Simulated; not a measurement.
# CoSi: alloying with Sn, part 2 of 4

Aim: let Sn take some of the Si sites of CoSi in small ordered cells, and find the energy of mixing, the volume and the gap against composition.

DFT PBEsol, scalar-relativistic, plane waves, PAW. The steps go on from the part before.

### Step 4. Relaxing cell and atoms (CoSn, the other end member)

The COD entry's cell or inner coordinates are ideal or old and differ from later refinements, so a difference from it is no clean test against experiment.

Contents of input.yaml:

```yaml
crystal:
  lattice:
    - [4.9413851831, 0.0, 0.0]
    - [0.0, 4.9413851831, 0.0]
    - [0.0, 0.0, 4.9413851831]
  atoms:
    - { symbol: Co, position: [0.1436959225, 0.1436959225, 0.1436959225] }
    - { symbol: Co, position: [0.3563040775, 0.8563040775, 0.6436959225] }
    - { symbol: Co, position: [0.6436959225, 0.3563040775, 0.8563040775] }
    - { symbol: Co, position: [0.8563040775, 0.6436959225, 0.3563040775] }
    - { symbol: Sn, position: [0.8394959057, 0.8394959057, 0.8394959057] }
    - { symbol: Sn, position: [0.6605040943, 0.1605040943, 0.3394959057] }
    - { symbol: Sn, position: [0.3394959057, 0.6605040943, 0.1605040943] }
    - { symbol: Sn, position: [0.1605040943, 0.3394959057, 0.6605040943] }
basis:
  ecutwfc: 420
kpoints:
  mp_grid: { grid: [8, 8, 8] }
hamiltonian:
  xc: pbesol
scf:
  occupations: { method: gaussian, width: 0.1 }
output:
  forces: true
  stress: true
  eigenvalues: true
relax:
  adjacent_minimum: "off"
  f_tol: 0.01
  max_steps: 60
  cell: { stress_tol: 0.1 }
```

The run is started by

```bash
$ dft run input.yaml --threads 2 --pin off --max-ram 5120MiB --backend cpu --events-out ev --progress --plain --runs-dir out
```

Output:

```text
Warning: RAYON_NUM_THREADS=2 ignored (pool sized by the plan → 2); use --threads N
Engine: dft, x86_64-unknown-linux-gnu
Pseudopotentials: kind: paw
Pseudopotential: Co, paw, valence charge 17, recommended cutoff 420 eV (normal), Co.paw
Pseudopotential: Sn, paw, valence charge 14, recommended cutoff 420 eV (normal), Sn.paw
Functional definition: PBEsol
  exchange = pbesol_x
  correlation = pbesol_c
Crystal: 8 atoms, lattice volume = 120.655 Å³
Basis set: ecut = 420 eV, 2373 PW (Γ), exchange–correlation on 72×72×72 points (8 copies of the dense FFT grid, shifted against one another)
Bands: 75, of which v1, the nominal top of the filled ones, is band 62 counted from 1 (61 counted from 0)
Symmetry: 12 space group operations
Space group: P213 (ITA 198), of the structure as read, at distance tolerance 4.9e-5 Å
k-points: 45 of 512 (time reversal used)
Non-local potential: Co, projectors of the file, l = 0: 3, l = 1: 2, l = 2: 3, l = 3: 1
Non-local potential: Sn, projectors of the file, l = 0: 2, l = 1: 2, l = 2: 2, l = 3: 2
PAW form: soft (Blöchl's): semilocal exchange-correlation on the pseudo side does not see the compensation charge
PAW frozen core: Co, regenerated for the run's functional, and the local potential with it (the file was generated under x = pbe(κ = 0.804, μ = 0.2195149727645171), c = pbe(β = 0.06672455060314922))
PAW frozen core: Sn, regenerated for the run's functional, and the local potential with it (the file was generated under x = pbe(κ = 0.804, μ = 0.2195149727645171), c = pbe(β = 0.06672455060314922))
PAW one-centre angular grid: Co, 590 points (default); XC on 64 Gauss nodes
PAW one-centre angular grid: Sn, 590 points (default); XC on 64 Gauss nodes
Initial density: superposition of atomic densities (neutral atoms: chi_scale 0, normalization atom), corrected by the library's trained network
Initial wavefunctions: pseudopotential atomic-orbital guess
Functional: x = pbesol(κ = 0.804, μ = 0.12345679012345678), c = pbesol(β = 0.046)
SCF iter   1: F=—  HF=-44171.091724 eV  |F-HF|=—  |Δ(HF+E_count)|=         —  Δρ=1.81e-2  dr2=2.23e-1  ethr=1.77e-3  ⟨swp⟩=5.5  Hψ=13025  notcnv=0  defer=44
preconditioner: auto → Kerker (q_TF=auto, 2.741 Å⁻¹)  [metal: Δε(μ)=0.072 eV  Ē_g=14.580 eV  σ=0.100 eV  W_gap=0.38  n_scr=32 (ndim 8)  ℏωp=32.4 eV  f_vac=0.000  D(μ)=2.50/eV (n_scr^D=18)]
SCF iter   2: F=—  HF=-44171.062602 eV  |F-HF|=—  |Δ(HF+E_count)|=   2.91e-2  Δρ=5.69e-3  dr2=2.47e-2  ethr=1.80e-4  ⟨swp⟩=2.0  Hψ=4233  notcnv=0  defer=196
SCF iter   3: F=—  HF=-44171.059678 eV  |F-HF|=—  |Δ(HF+E_count)|=   2.92e-3  Δρ=1.07e-3  dr2=1.16e-3  ethr=1.99e-5  ⟨swp⟩=2.0  Hψ=3522  notcnv=0  defer=196
SCF iter   4: F=—  HF=-44171.059573 eV  |F-HF|=—  |Δ(HF+E_count)|=   1.05e-4  Δρ=2.25e-4  dr2=3.17e-5  ethr=9.35e-7  ⟨swp⟩=2.0  Hψ=3981  notcnv=0  defer=196
SCF iter   5: F=—  HF=-44171.059581 eV  |F-HF|=—  |Δ(HF+E_count)|=   7.45e-6  Δρ=7.26e-5  dr2=6.80e-6  ethr=2.56e-8  ⟨swp⟩=2.0  Hψ=5931  notcnv=0  defer=196
SCF iter   6: F=—  HF=-44171.059579 eV  |F-HF|=—  |Δ(HF+E_count)|=   1.96e-6  Δρ=2.36e-5  dr2=6.89e-7  ethr=5.49e-9  ⟨swp⟩=2.0  Hψ=4596  notcnv=0  defer=196
SCF iter   7: F=—  HF=-44171.059579 eV  |F-HF|=—  |Δ(HF+E_count)|=   2.88e-8  Δρ=9.20e-6  dr2=1.14e-7  ethr=8.06e-11  ⟨swp⟩=10.1  Hψ=16229  notcnv=0
SCF iter   8: F=-44171.059579 eV  HF=-44171.059579 eV  |F-HF|=2.42e-9  |Δ(HF+E_count)|=   2.64e-8  Δρ=2.66e-6  dr2=4.12e-9  ethr=8.06e-11  ⟨swp⟩=4.0  Hψ=10288  notcnv=0
SCF 1 converged in 8 iterations: F = -44171.059579 eV  dr2 = 4.12e-9
relax step   1: F+E_penalty+E_count = -44171.05957886 eV  Δ(F+E_penalty+E_count) = +0.000e0 eV  max|allowed force component| = 3.793e-2 eV/Å  Δτ_max = 0.0000 Å  P = -0.117 GPa  Ω = 120.655 Å³  (8 SCF iters, dr2 threshold 1.00e-7 eV, accepted)
[... 13 lines left out ...]
relax step   2: F+E_penalty+E_count = -44171.06056995 eV  Δ(F+E_penalty+E_count) = -9.911e-4 eV  max|allowed force component| = 9.271e-3 eV/Å  Δτ_max = 0.0052 Å  P = -0.036 GPa  Ω = 120.631 Å³  energy of the carried Pulay correction = +1.983e-5 eV  (6 SCF iters, dr2 threshold 8.99e-8 eV, accepted)
[... 16 lines left out ...]
relax step   3: F+E_penalty+E_count = -44171.06055185 eV  Δ(F+E_penalty+E_count) = +1.810e-5 eV  max|allowed force component| = 9.265e-3 eV/Å  Δτ_max = 0.0000 Å  P = -0.036 GPa  Ω = 120.631 Å³  stress off target by 3.59e-2 GPa  SCF on the basis re-selected at this cell (its energy is not comparable with the rows above)  (7 SCF iters)
[... 1 line left out ...]
SCF converged after 7 iterations
Free energy (F): -44171.060552 eV
Harris-Foulkes:  -44171.060552 eV  (|F-HF|=7.28e-12)
Internal energy: -44171.046853 eV  (E = F + TS)
E sigma→0 (E₀):  -44171.053703 eV
Entropy (-TS):   -0.013698 eV (-1.712 meV/atom)
Fermi energy:    16.928400 eV
--- Per-component energies (eV) ---
  E_band       = -1040.308993
  E_kinetic    = 2584.403678
  E_local      = -15161.169577  (includes V_loc(G=0)·N_el)
  E_nonlocal   = 1734.905772
  E_hartree    = 7217.196846
  E_xc         = -2148.782775
  E_vxc        = -1208.235469  (∫ρ·V_xc dr)
  E_paw        = -22224.904811  (= ΣΔE_a)
  E_vpaw       = -3424.607353  (= ΣTr[D̂ρ^β])
  E_aug_tail   = 0.000279  (compensation charges beyond the density's cutoff)
  E_ewald      = -16174.589301
  E_core_change = 1.893036  (= ΣΔE_core)
  E_smearing   = -0.013698  (= −TS)
  E_closure    = 0.000000  (closes the sum)
  Σ components = -44171.060552   (vs F -44171.060552, Δ=0.00e0)
--- Forces (eV/Å), atoms counted from 1 ---
  atom   1  Co    -0.00626272    -0.00626272    -0.00626272
  atom   2  Co     0.00626272     0.00626272    -0.00626272
  atom   3  Co    -0.00626272     0.00626272     0.00626272
  atom   4  Co     0.00626272    -0.00626272     0.00626272
  atom   5  Sn    -0.00926465    -0.00926465    -0.00926465
  atom   6  Sn     0.00926465     0.00926465    -0.00926465
  atom   7  Sn    -0.00926465     0.00926465     0.00926465
  atom   8  Sn     0.00926465    -0.00926465     0.00926465
  max |Σ_I F_I| component: 2.78e-17 eV/Å
--- Stress (GPa, compression-positive) ---
       -0.035876      -0.000000      -0.000000
       -0.000000      -0.035876       0.000000
       -0.000000       0.000000      -0.035876
  P = ⅓ Tr σ = -0.0359 GPa (-0.359 kbar)
--- Band table (eV; the first three rows and the last of 45) ---
[... 4 lines left out ...]
--- Relaxed structure (2 steps of the walk, 2 accepted, 1 SCFs on fresh bases) ---
  F+E_penalty+E_count = -44171.06055185 eV   max|allowed force component| = 9.265e-3 eV/Å   (the final SCF, on the basis selected at the relaxed cell)
  cell:  # Å, volume = 120.6306 Å³
    - [4.941049469203896, -2.8888949165808538e-34, 0.0]
    - [-2.8888949165808538e-34, 4.941049469203896, -6.419766481290786e-35]
    - [0.0, -6.419766481290786e-35, 4.941049469203896]
  atoms:
    - { symbol: Co, position: [0.1435002434900357, 0.1435002434900357, 0.1435002434900357] }
    - { symbol: Co, position: [0.35649975650996435, 0.8564997565099646, 0.6435002434900357] }
    - { symbol: Co, position: [0.6435002434900357, 0.35649975650996435, 0.8564997565099646] }
    - { symbol: Co, position: [0.8564997565099646, 0.6435002434900357, 0.35649975650996435] }
    - { symbol: Sn, position: [0.8388860477327885, 0.8388860477327885, 0.8388860477327885] }
    - { symbol: Sn, position: [0.6611139522672115, 0.16111395226721142, 0.33888604773278863] }
    - { symbol: Sn, position: [0.33888604773278863, 0.6611139522672115, 0.16111395226721142] }
    - { symbol: Sn, position: [0.16111395226721142, 0.33888604773278863, 0.6611139522672115] }
```

Wall time 23 s (2 threads of AMD EPYC 9R45 (Zen 5), shared host); peak memory 0.69 GiB.

The steps of the relaxation:

```
step  E - E(step 1) (eV/cell)  largest force component (eV/Å)  pressure (GPa)  volume (Å³)
   1                   0.0000                          0.0379           -0.12       120.66
   2                  -0.0010                          0.0093           -0.04       120.63
   3                  -0.0010                          0.0093           -0.04       120.63
```

Step 1 is the start. Step 3 repeats the geometry before it on a plane-wave basis chosen anew for that cell, so its energy need not be comparable with the rows above.

|  | before | after | change |
| --- | --- | --- | --- |
| a (Å) | 4.941 | 4.941 | 0.0 % |
| b (Å) | 4.941 | 4.941 | 0.0 % |
| c (Å) | 4.941 | 4.941 | 0.0 % |
| volume (Å³/atom) | 15.08 | 15.08 | 0.0 % |
| shortest distance (Å) | 2.578 | 2.573 | -0.2 % |
| space group (0.01 Å) | P2_13 | P2_13 | same |

Forces and stress were held to the start's 12 operations: a distortion of lower symmetry was not tested.

### Step 5. The supercell

All compositions use one supercell of 16 atoms, with rows -1 1 0; 0 1 -1; -1 0 -1 in vectors of the cell above. It holds 8 Si sites. Each start interpolates cell and positions linearly between the end members.

### Step 6. End member CoSi in the supercell

Contents of input.yaml:

```yaml
crystal:
  lattice:
    - [-4.3858255225, 4.3858255225, 0.0]
    - [0.0, 4.3858255225, -4.3858255225]
    - [-4.3858255225, 0.0, -4.3858255225]
  atoms:
    - { symbol: Co, position: [0.5728223372, 0.5728223372, 0.2815329885] }
    - { symbol: Co, position: [0.0728223372, 0.0728223372, 0.7815329885] }
    - { symbol: Co, position: [0.0728223372, 0.7815329885, 0.5728223372] }
    - { symbol: Co, position: [0.5728223372, 0.2815329885, 0.0728223372] }
    - { symbol: Co, position: [0.7815329885, 0.5728223372, 0.5728223372] }
    - { symbol: Co, position: [0.2815329885, 0.0728223372, 0.0728223372] }
    - { symbol: Co, position: [0.5728223372, 0.0728223372, 0.5728223372] }
    - { symbol: Co, position: [0.0728223372, 0.5728223372, 0.0728223372] }
    - { symbol: Si, position: [0.9216644248, 0.9216644248, 0.2350067256] }
    - { symbol: Si, position: [0.4216644248, 0.4216644248, 0.7350067256] }
    - { symbol: Si, position: [0.4216644248, 0.7350067256, 0.9216644248] }
    - { symbol: Si, position: [0.9216644248, 0.2350067256, 0.4216644248] }
    - { symbol: Si, position: [0.7350067256, 0.9216644248, 0.9216644248] }
    - { symbol: Si, position: [0.2350067256, 0.4216644248, 0.4216644248] }
    - { symbol: Si, position: [0.9216644248, 0.4216644248, 0.9216644248] }
    - { symbol: Si, position: [0.4216644248, 0.9216644248, 0.4216644248] }
basis:
  ecutwfc: 420
kpoints:
  mp_grid: { grid: [8, 8, 8] }
hamiltonian:
  xc: pbesol
scf:
  occupations: { method: gaussian, width: 0.1 }
output:
  forces: true
  stress: true
  eigenvalues: true
relax:
  adjacent_minimum: "off"
  f_tol: 0.015
  max_steps: 60
  cell: { stress_tol: 0.15 }
```

The run is started by

```bash
$ dft run input.yaml --threads 2 --pin off --max-ram 5120MiB --backend cpu --events-out ev --progress --plain --runs-dir out
```

Output (excerpt; [...] marks lines left out):

```text
Warning: RAYON_NUM_THREADS=2 ignored (pool sized by the plan → 2); use --threads N
[...]
[... 2 set-up lines as earlier in the session ...]
Pseudopotential: Si, paw, valence charge 4, recommended cutoff 420 eV (normal), Si.paw
[... 1 set-up line as earlier in the session ...]
[...]
Crystal: 16 atoms, lattice volume = 168.727 Å³
[...]
    - { symbol: Si, position: [0.4216644248, 0.42166442479999994, 0.7350067256000001] }
    - { symbol: Si, position: [0.4216644248, 0.7350067256, 0.9216644248] }
    - { symbol: Si, position: [0.9216644248000001, 0.23500672559999997, 0.42166442479999994] }
    - { symbol: Si, position: [0.7350067256, 0.9216644248, 0.9216644248] }
    - { symbol: Si, position: [0.23500672559999997, 0.42166442479999994, 0.42166442479999994] }
    - { symbol: Si, position: [0.9216644248, 0.4216644248, 0.9216644248] }
    - { symbol: Si, position: [0.4216644248, 0.9216644248000001, 0.42166442479999994] }
```

Wall time 24 s (2 threads of AMD EPYC 9R45 (Zen 5), shared host); peak memory 0.86 GiB.

Relaxation path:

| step | energy from step 1 (eV/cell) | largest force component (eV/Å) | pressure (GPa) | volume (Å³) |
| --- | --- | --- | --- | --- |
| 1 | 0.0000 | 0.0027 | -0.03 | 168.73 |
| 2 | 0.0000 | 0.0027 | -0.03 | 168.73 |

Step 1 is the start. Step 2 repeats the geometry before it on a plane-wave basis chosen anew for that cell, so its energy need not be comparable with the rows above.

|  | before | after | change |
| --- | --- | --- | --- |
| a (Å) | 6.202 | 6.202 | 0.0 % |
| b (Å) | 6.202 | 6.202 | 0.0 % |
| c (Å) | 6.202 | 6.202 | 0.0 % |
| volume (Å³/atom) | 10.55 | 10.55 | 0.0 % |
| shortest distance (Å) | 2.297 | 2.297 | 0.0 % |
| space group (0.01 Å) | P2_13 | P2_13 | same |

Forces and stress were held to the start's 24 operations: a distortion of lower symmetry was not tested.

### Step 7. End member CoSn in the supercell

Contents of input.yaml:

```yaml
crystal:
  lattice:
    - [-4.9410494692, 4.9410494692, 0.0]
    - [0.0, 4.9410494692, -4.9410494692]
    - [-4.9410494692, 0.0, -4.9410494692]
  atoms:
    - { symbol: Co, position: [0.5717501217, 0.5717501217, 0.2847496348] }
    - { symbol: Co, position: [0.0717501217, 0.0717501217, 0.7847496348] }
    - { symbol: Co, position: [0.0717501217, 0.7847496348, 0.5717501217] }
    - { symbol: Co, position: [0.5717501217, 0.2847496348, 0.0717501217] }
    - { symbol: Co, position: [0.7847496348, 0.5717501217, 0.5717501217] }
    - { symbol: Co, position: [0.2847496348, 0.0717501217, 0.0717501217] }
    - { symbol: Co, position: [0.5717501217, 0.0717501217, 0.5717501217] }
    - { symbol: Co, position: [0.0717501217, 0.5717501217, 0.0717501217] }
    - { symbol: Sn, position: [0.9194430239, 0.9194430239, 0.2416709284] }
    - { symbol: Sn, position: [0.4194430239, 0.4194430239, 0.7416709284] }
    - { symbol: Sn, position: [0.4194430239, 0.7416709284, 0.9194430239] }
    - { symbol: Sn, position: [0.9194430239, 0.2416709284, 0.4194430239] }
    - { symbol: Sn, position: [0.7416709284, 0.9194430239, 0.9194430239] }
    - { symbol: Sn, position: [0.2416709284, 0.4194430239, 0.4194430239] }
    - { symbol: Sn, position: [0.9194430239, 0.4194430239, 0.9194430239] }
    - { symbol: Sn, position: [0.4194430239, 0.9194430239, 0.4194430239] }
basis:
  ecutwfc: 420
kpoints:
  mp_grid: { grid: [8, 8, 8] }
hamiltonian:
  xc: pbesol
scf:
  occupations: { method: gaussian, width: 0.1 }
output:
  forces: true
  stress: true
  eigenvalues: true
relax:
  adjacent_minimum: "off"
  f_tol: 0.015
  max_steps: 60
  cell: { stress_tol: 0.15 }
```

The run is started by

```bash
$ dft run input.yaml --threads 2 --pin off --max-ram 5120MiB --backend cpu --events-out ev --progress --plain --runs-dir out
```

Output (excerpt; [...] marks lines left out):

```text
Warning: RAYON_NUM_THREADS=2 ignored (pool sized by the plan → 2); use --threads N
[...]
[... 4 set-up lines as earlier in the session ...]
[...]
Crystal: 16 atoms, lattice volume = 241.261 Å³
[...]
    - { symbol: Sn, position: [0.419443023875, 0.419443023875, 0.741670928375] }
    - { symbol: Sn, position: [0.4194430238749999, 0.7416709283750001, 0.9194430238750001] }
    - { symbol: Sn, position: [0.919443023875, 0.24167092837500004, 0.419443023875] }
    - { symbol: Sn, position: [0.7416709283750003, 0.919443023875, 0.919443023875] }
    - { symbol: Sn, position: [0.24167092837500004, 0.419443023875, 0.419443023875] }
    - { symbol: Sn, position: [0.919443023875, 0.419443023875, 0.919443023875] }
    - { symbol: Sn, position: [0.419443023875, 0.919443023875, 0.419443023875] }
```

Run time: 59 s. Hardware: 2 threads of AMD EPYC 9R45 (Zen 5), shared host; peak memory 1.4 GiB.

The steps of the relaxation:

```csv
step,energy from step 1 (eV/cell),largest force component (eV/Å),pressure (GPa),volume (Å³)
1,0.0000,0.0091,-0.04,241.26
2,0.0000,0.0091,-0.04,241.26
```

Step 1 is the start. Step 2 repeats the geometry before it on a plane-wave basis chosen anew for that cell, so its energy need not be comparable with the rows above.

|  | before | after | change |
| --- | --- | --- | --- |
| a (Å) | 6.988 | 6.988 | 0.0 % |
| b (Å) | 6.988 | 6.988 | 0.0 % |
| c (Å) | 6.988 | 6.988 | 0.0 % |
| volume (Å³/atom) | 15.08 | 15.08 | 0.0 % |
| shortest distance (Å) | 2.573 | 2.573 | 0.0 % |
| space group (0.01 Å) | P2_13 | P2_13 | same |

Forces and stress were held to the start's 24 operations: a distortion of lower symmetry was not tested.

[end of part 2 of 4]
